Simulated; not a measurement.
# C₂H₁₀BNO: single points with varied inputs

How do the results and run time of C₂H₁₀BNO respond when the settings are drawn wide?

Method: the settings change from run to run; program: unnamed code, Gaussian basis.

## 1. The molecule

The geometry comes from an earlier relaxation with PBE0-D4 in a triple-zeta def2 set; it is a stationary point, not always the lowest conformer.

15 atoms, charge 0, spin multiplicity 1.

Atoms are counted from 1 here; the program's logs count them from 0.

Bond lengths: C1–B2 1.609 Å, C1–H6 1.094 Å, C1–H7 1.097 Å, C1–H8 1.097 Å, B2–C3 1.611 Å, B2–N4 1.716 Å, B2–O5 1.444 Å, C3–H9 1.095 Å, C3–H10 1.100 Å, C3–H11 1.096 Å, N4–H12 1.014 Å, N4–H13 1.015 Å, N4–H14 1.015 Å, O5–H15 0.957 Å. Angles: B2–C1–H6 109.5°, B2–C1–H7 113.9°, B2–C1–H8 112.4°, H6–C1–H7 106.6°, H6–C1–H8 106.3°, H7–C1–H8 107.7°, C1–B2–C3 116.1°, C1–B2–N4 103.8°, C1–B2–O5 112.1°, C3–B2–N4 105.1°, C3–B2–O5 115.4°, N4–B2–O5 102.3°, B2–C3–H9 109.9°, B2–C3–H10 113.3°, B2–C3–H11 113.5°, H9–C3–H10 106.5°, H9–C3–H11 106.2°, H10–C3–H11 107.0° and more.

As a file:

```xyz
15

C    -1.5346    0.0690    0.4864
B    -0.0697    0.2917   -0.1405
C     1.1308    0.4927    0.9155
N     0.2696   -1.1966   -0.9250
O    -0.0870    1.2240   -1.2433
H    -1.8410    0.9692    1.0277
H    -1.5911   -0.7604    1.2020
H    -2.2976   -0.1014   -0.2831
H     0.9829    1.4219    1.4756
H     2.1195    0.5675    0.4404
H     1.1943   -0.3072    1.6624
H     0.1859   -1.9989   -0.3098
H     1.2029   -1.1834   -1.3235
H    -0.3964   -1.2926   -1.6852
H     0.7097    1.7537   -1.2703
```

## 2. CAM-B3LYP/pcseg-2

This run has atoms shaken by 0.15 Å, D3(BJ) with three-body dispersion, the search for lower states set to full.

The input, in.yaml:

```yaml
crystal:
  periodic: [false, false, false]
  atoms:
    - {symbol: C, position_ang: [-1.682235, -0.153465, 0.360303]}
    - {symbol: B, position_ang: [0.034298, 0.028238, 0.050379]}
    - {symbol: C, position_ang: [1.296944, 0.278648, 0.653038]}
    - {symbol: N, position_ang: [0.288394, -1.388564, -1.324362]}
    - {symbol: O, position_ang: [-0.149981, 1.281621, -1.064785]}
    - {symbol: H, position_ang: [-1.961104, 1.182981, 1.005166]}
    - {symbol: H, position_ang: [-1.562238, -0.499632, 1.327148]}
    - {symbol: H, position_ang: [-2.193070, -0.297897, -0.246704]}
    - {symbol: H, position_ang: [0.929512, 1.358940, 1.401475]}
    - {symbol: H, position_ang: [2.162727, 0.391444, 0.369122]}
    - {symbol: H, position_ang: [1.167968, -0.444004, 1.527841]}
    - {symbol: H, position_ang: [0.146532, -1.863189, -0.171556]}
    - {symbol: H, position_ang: [1.285112, -1.423734, -1.382788]}
    - {symbol: H, position_ang: [-0.462666, -1.478463, -1.480101]}
    - {symbol: H, position_ang: [0.820444, 1.465642, -1.195290]}
basis:
  gaussian: {orbitals: pcseg-2}
hamiltonian: {xc: {name: CAM-B3LYP}, dispersion: d3bjatm}
scf: {lower_state_search: full}
output: {forces: true}
```

Command:

```
$ dft run in.yaml --threads 4 --pin off --events-out ev --progress --plain --max-ram 10444MiB
```

Standard output:

```text
Functional definition: CAM-B3LYP
  name "CAM-B3LYP"
  cite "Yanai, Tew & Handy, Chem. Phys. Lett. 393, 51 (2004) doi:10.1016/j.cplett.2004.06.011"
  cite "Iikura, Tsuneda, Yanai & Hirao, J. Chem. Phys. 115, 3540 (2001) doi:10.1063/1.1383587"
  cite "Becke, Phys. Rev. A 38, 3098 (1988) doi:10.1103/PhysRevA.38.3098"
  cite "Lee, Yang & Parr, Phys. Rev. B 37, 785 (1988) doi:10.1103/PhysRevB.37.785"
  cite "Vosko, Wilk & Nusair, Can. J. Phys. 58, 1200 (1980) doi:10.1139/p80-159"
  parameter alpha = 0.19
  parameter beta = 0.46
  parameter omega = 0.33/bohr
  parameter ac = 0.81
  # Exact exchange under (alpha + beta erf(omega r))/r, Becke's under what is left of 1/r.
  exchange = (1 - alpha - beta)*b88_x + beta*b88_x_sr(omega) + alpha*exact_x + beta*exact_x_lr(omega)
  correlation = (1 - ac)*vwn5_c + ac*lyp_c
1324 factors; their error is unknown
401 factors; integrals over basis functions are off by at most 1.3e-5 eV
mean field evaluation 1: about -6420.4417 eV, gradient 9.7e1 eV
mean field evaluation 2: about -6408.0871 eV, gradient 1.2e2 eV
mean field evaluation 4: about -6439.2403 eV, gradient 6.7e0 eV
mean field evaluation 8: about -6439.3315 eV, gradient 1.6e-1 eV
mean field evaluation 16: about -6439.2968 eV, gradient 9.6e-4 eV
mean field -6439.29680888 eV, -236.6397930142 hartree, gradient 9.3e-6 eV, S^2 0.000000; 0 other end points of the search recorded, 0 dependent functions left out
the calculation of the forces begins
reference -6439.29696048 eV, -236.6397985854 hartree; 21, 21 occupied and 269, 269 virtual orbitals, 1324 factors
Total energy: -6439.53006334 eV, -236.6483649576 hartree
Atom 0 at    -1.682235    -0.153465     0.360303 Å, force    18.326320     9.472029    19.604965 eV/Å
Atom 1 at     0.034298     0.028238     0.050379 Å, force    -6.844222     4.375303    -8.085264 eV/Å
Atom 2 at     1.296944     0.278648     0.653038 Å, force    -8.002707     0.649918    10.933668 eV/Å
Atom 3 at     0.288394    -1.388564    -1.324362 Å, force    22.372409     1.029348    14.424636 eV/Å
Atom 4 at    -0.149981     1.281621    -1.064785 Å, force     2.442161    -1.856101     1.290656 eV/Å
Atom 5 at    -1.961104     1.182981     1.005166 Å, force     0.733669    -3.559396    -2.550986 eV/Å
Atom 6 at    -1.562238    -0.499632     1.327148 Å, force    -1.623398    -2.292001     1.570415 eV/Å
Atom 7 at    -2.193070    -0.297897    -0.246704 Å, force   -14.708255    -4.562404   -16.812296 eV/Å
Atom 8 at     0.929512     1.358940     1.401475 Å, force     1.341794    -2.961005    -2.422287 eV/Å
Atom 9 at     2.162727     0.391444     0.369122 Å, force     8.594117     0.982861    -3.318572 eV/Å
Atom 10 at     1.167968    -0.444004     1.527841 Å, force     1.511738     0.429447    -0.444884 eV/Å
Atom 11 at     0.146532    -1.863189    -0.171556 Å, force     0.880797     1.006233    -4.323133 eV/Å
Atom 12 at     1.285112    -1.423734    -1.382788 Å, force    -0.437510    -0.222706    -1.840267 eV/Å
Atom 13 at    -0.462666    -1.478463    -1.480101 Å, force   -22.768115    -2.720582    -7.736318 eV/Å
Atom 14 at     0.820444     1.465642    -1.195290 Å, force    -1.818798     0.229055    -0.290333 eV/Å
Dipole moment:     0.598015    -0.843650     0.187916 e Å
```

It took 4.7 s on 4 threads of Intel Xeon Platinum 8488C, shared host; peak memory 1 GiB.

Largest force 28.459 eV/Å, dipole 5.05 D.

## 3. RPBE/def2-SVPD

This run has a point charge of 1.00 e beside it, D3(BJ) dispersion.

The input, in.yaml:

```yaml
crystal:
  periodic: [false, false, false]
  atoms:
    - {symbol: C, position_ang: [-1.534557, 0.068996, 0.486432]}
    - {symbol: B, position_ang: [-0.069748, 0.291689, -0.140467]}
    - {symbol: C, position_ang: [1.130817, 0.492700, 0.915534]}
    - {symbol: N, position_ang: [0.269606, -1.196579, -0.924985]}
    - {symbol: O, position_ang: [-0.087038, 1.223968, -1.243299]}
    - {symbol: H, position_ang: [-1.841026, 0.969200, 1.027719]}
    - {symbol: H, position_ang: [-1.591100, -0.760434, 1.201979]}
    - {symbol: H, position_ang: [-2.297645, -0.101401, -0.283132]}
    - {symbol: H, position_ang: [0.982905, 1.421877, 1.475582]}
    - {symbol: H, position_ang: [2.119545, 0.567494, 0.440405]}
    - {symbol: H, position_ang: [1.194278, -0.307201, 1.662407]}
    - {symbol: H, position_ang: [0.185853, -1.998884, -0.309774]}
    - {symbol: H, position_ang: [1.202905, -1.183371, -1.323459]}
    - {symbol: H, position_ang: [-0.396418, -1.292594, -1.685196]}
    - {symbol: H, position_ang: [0.709720, 1.753741, -1.270347]}
basis:
  gaussian: {orbitals: def2-SVPD, point_charges: [{charge: 1.00, position_ang: [6.541, -0.033, -0.147]}]}
hamiltonian: {xc: {name: RPBE}, dispersion: d3bj}
```

The command is unchanged.

Standard output:

```text
Functional definition: RPBE
  name "RPBE"
  cite "Hammer, Hansen & Nørskov, Phys. Rev. B 59, 7413 (1999) doi:10.1103/PhysRevB.59.7413"
  cite "Perdew, Burke & Ernzerhof, Phys. Rev. Lett. 77, 3865 (1996) doi:10.1103/PhysRevLett.77.3865"
  parameter kappa = 0.804
  parameter beta = 0.06672455060314922
  exchange = rpbe_x(kappa = kappa, mu = beta*pi^2/3)
  correlation = pbe_c(beta = beta)
1497 factors; their error is unknown
mean field evaluation 1: about -6428.8434 eV, gradient 9.5e1 eV
mean field evaluation 2: about -6312.7701 eV, gradient 2.2e2 eV
mean field evaluation 4: about -6448.0456 eV, gradient 1.6e1 eV
mean field evaluation 8: about -6448.5451 eV, gradient 3.0e-1 eV
mean field evaluation 16: about -6448.4802 eV, gradient 5.5e-4 eV
mean field -6448.48017896 eV, -236.9772756399 hartree, gradient 4.6e-5 eV, S^2 0.000000; 0 other end points of the search recorded, 0 dependent functions left out
reference -6448.48023130 eV, -236.9772775634 hartree; 21, 21 occupied and 162, 162 virtual orbitals, 1497 factors
Total energy: -6449.76705068 eV, -237.0245673035 hartree
```

Run time: 1.7 s. Hardware: 4 threads of Intel Xeon Platinum 8488C, shared host.

## 4. BLYP/ANO-RCC-VTZP

Options: atoms shaken by 0.08 Å, D4 dispersion.

The input, in.yaml:

```yaml
crystal:
  periodic: [false, false, false]
  atoms:
    - {symbol: C, position_ang: [-1.617854, 0.008646, 0.644288]}
    - {symbol: B, position_ang: [-0.062244, 0.372554, -0.099097]}
    - {symbol: C, position_ang: [1.092793, 0.528117, 0.884335]}
    - {symbol: N, position_ang: [0.234975, -1.220939, -1.090599]}
    - {symbol: O, position_ang: [-0.152435, 1.240814, -1.225773]}
    - {symbol: H, position_ang: [-1.921396, 0.980651, 1.138762]}
    - {symbol: H, position_ang: [-1.569960, -0.758387, 1.115090]}
    - {symbol: H, position_ang: [-2.260222, -0.225026, -0.340404]}
    - {symbol: H, position_ang: [0.877793, 1.569928, 1.447816]}
    - {symbol: H, position_ang: [2.105297, 0.515732, 0.424372]}
    - {symbol: H, position_ang: [1.277121, -0.193317, 1.760275]}
    - {symbol: H, position_ang: [0.295502, -2.121824, -0.247511]}
    - {symbol: H, position_ang: [1.257413, -1.152611, -1.463094]}
    - {symbol: H, position_ang: [-0.224114, -1.266430, -1.605402]}
    - {symbol: H, position_ang: [0.733024, 1.880087, -1.255739]}
basis:
  gaussian: {orbitals: ANO-RCC-VTZP}
hamiltonian: {xc: {name: BLYP}, dispersion: d4}
```

The command is unchanged.

Standard output:

```text
Functional definition: BLYP
  name "BLYP"
  cite "Becke, Phys. Rev. A 38, 3098 (1988) doi:10.1103/PhysRevA.38.3098"
  cite "Lee, Yang & Parr, Phys. Rev. B 37, 785 (1988) doi:10.1103/PhysRevB.37.785"
  parameter beta = 0.0042
  parameter a = 0.04918
  parameter b = 0.132
  parameter c = 0.2533
  parameter d = 0.349
  exchange = b88_x(beta = beta)
  correlation = lyp_c(a = a, b = b, c = c, d = d)
1741 factors; their error is unknown
mean field evaluation 1: about -6416.1007 eV, gradient 1.3e2 eV
mean field evaluation 2: about -6252.4760 eV, gradient 2.6e2 eV
mean field evaluation 4: about -6446.4286 eV, gradient 3.2e1 eV
mean field evaluation 8: about -6448.3495 eV, gradient 3.1e-1 eV
mean field evaluation 16: about -6448.3134 eV, gradient 2.6e-4 eV
mean field -6448.31336966 eV, -236.9711455113 hartree, gradient 4.6e-5 eV, S^2 0.000000; 0 other end points of the search recorded, 0 dependent functions left out
reference -6448.31388019 eV, -236.9711642728 hartree; 21, 21 occupied and 269, 269 virtual orbitals, 1741 factors
Total energy: -6448.91259471 eV, -236.9931666257 hartree
Relativity: scalar
```

Run time: 4.2 s. Hardware: 4 threads of Intel Xeon Platinum 8488C, shared host.

## 5. SVWN5/def2-SVPD

Options: charge -1, multiplicity 2, high accuracy.

The input, in.yaml:

```yaml
crystal:
  periodic: [false, false, false]
  atoms:
    - {symbol: C, position_ang: [-1.534557, 0.068996, 0.486432]}
    - {symbol: B, position_ang: [-0.069748, 0.291689, -0.140467]}
    - {symbol: C, position_ang: [1.130817, 0.492700, 0.915534]}
    - {symbol: N, position_ang: [0.269606, -1.196579, -0.924985]}
    - {symbol: O, position_ang: [-0.087038, 1.223968, -1.243299]}
    - {symbol: H, position_ang: [-1.841026, 0.969200, 1.027719]}
    - {symbol: H, position_ang: [-1.591100, -0.760434, 1.201979]}
    - {symbol: H, position_ang: [-2.297645, -0.101401, -0.283132]}
    - {symbol: H, position_ang: [0.982905, 1.421877, 1.475582]}
    - {symbol: H, position_ang: [2.119545, 0.567494, 0.440405]}
    - {symbol: H, position_ang: [1.194278, -0.307201, 1.662407]}
    - {symbol: H, position_ang: [0.185853, -1.998884, -0.309774]}
    - {symbol: H, position_ang: [1.202905, -1.183371, -1.323459]}
    - {symbol: H, position_ang: [-0.396418, -1.292594, -1.685196]}
    - {symbol: H, position_ang: [0.709720, 1.753741, -1.270347]}
basis:
  gaussian: {orbitals: def2-SVPD}
total_charge: -1
magnetization: {spin_polarized: true, initial_magnetization: 1}
hamiltonian: {xc: {name: SVWN5}}
accuracy: high
output: {forces: true}
```

The command is unchanged.

Standard output:

```text
Functional definition: SVWN5
  name "SVWN5"
  cite "Dirac, Proc. Camb. Phil. Soc. 26, 376 (1930) doi:10.1017/S0305004100016108"
  cite "Slater, Phys. Rev. 81, 385 (1951) doi:10.1103/PhysRev.81.385"
  cite "Vosko, Wilk & Nusair, Can. J. Phys. 58, 1200 (1980) doi:10.1139/p80-159"
  exchange = slater_x
  correlation = vwn5_c
3753 factors; integrals over basis functions are off by at most 3.5e-9 eV
mean field evaluation 1: about -6379.4510 eV, gradient 5.2e1 eV
mean field evaluation 2: about -6329.1329 eV, gradient 1.1e2 eV
mean field evaluation 4: about -6391.7315 eV, gradient 9.5e0 eV
mean field evaluation 8: about -6392.1047 eV, gradient 5.6e-1 eV
mean field evaluation 16: about -6392.1064 eV, gradient 2.5e-4 eV
mean field -6392.10640670 eV, -234.9055777210 hartree, gradient 3.1e-8 eV, S^2 0.750364; 0 other end points of the search recorded, 0 dependent functions left out
the calculation of the forces begins
reference -6392.10641058 eV, -234.9055778634 hartree; 22, 21 occupied and 161, 162 virtual orbitals, 3753 factors
Total energy: -6392.10641058 eV, -234.9055778634 hartree
Atom 0 at    -1.534557     0.068996     0.486432 Å, force     0.577887     0.146999    -0.180555 eV/Å
Atom 1 at    -0.069748     0.291689    -0.140467 Å, force     0.271338    -0.968860    -0.473891 eV/Å
Atom 2 at     1.130817     0.492700     0.915534 Å, force    -0.486452     0.012588    -0.407116 eV/Å
Atom 3 at     0.269606    -1.196579    -0.924985 Å, force    -0.388937     1.558558     0.868884 eV/Å
Atom 4 at    -0.087038     1.223968    -1.243299 Å, force    -0.841902    -0.248508     0.229738 eV/Å
Atom 5 at    -1.841026     0.969200     1.027719 Å, force    -0.155375     0.621883     0.320912 eV/Å
Atom 6 at    -1.591100    -0.760434     1.201979 Å, force     0.062080    -0.486660     0.347707 eV/Å
Atom 7 at    -2.297645    -0.101401    -0.283132 Å, force    -0.314414    -0.099679    -0.468537 eV/Å
Atom 8 at     0.982905     1.421877     1.475582 Å, force    -0.167943     0.628825     0.314079 eV/Å
Atom 9 at     2.119545     0.567494     0.440405 Å, force     0.422102    -0.012784    -0.302969 eV/Å
Atom 10 at     1.194278    -0.307201     1.662407 Å, force    -0.025746    -0.541127     0.353492 eV/Å
Atom 11 at     0.185853    -1.998884    -0.309774 Å, force    -0.061882    -0.966630     0.728639 eV/Å
Atom 12 at     1.202905    -1.183371    -1.323459 Å, force     1.028294     0.038373    -0.437320 eV/Å
Atom 13 at    -0.396418    -1.292594    -1.685196 Å, force    -0.688768    -0.100627    -0.798967 eV/Å
Atom 14 at     0.709720     1.753741    -1.270347 Å, force     0.769719     0.417649    -0.094097 eV/Å
Dipole moment:     0.054595    -0.109417     0.188424 e Å
```

It took 9 s on 4 threads of Intel Xeon Platinum 8488C, shared host; peak memory 1.1 GiB.

Largest force 1.826 eV/Å, ⟨S²⟩ 0.750.

[end of part 1 of 2]
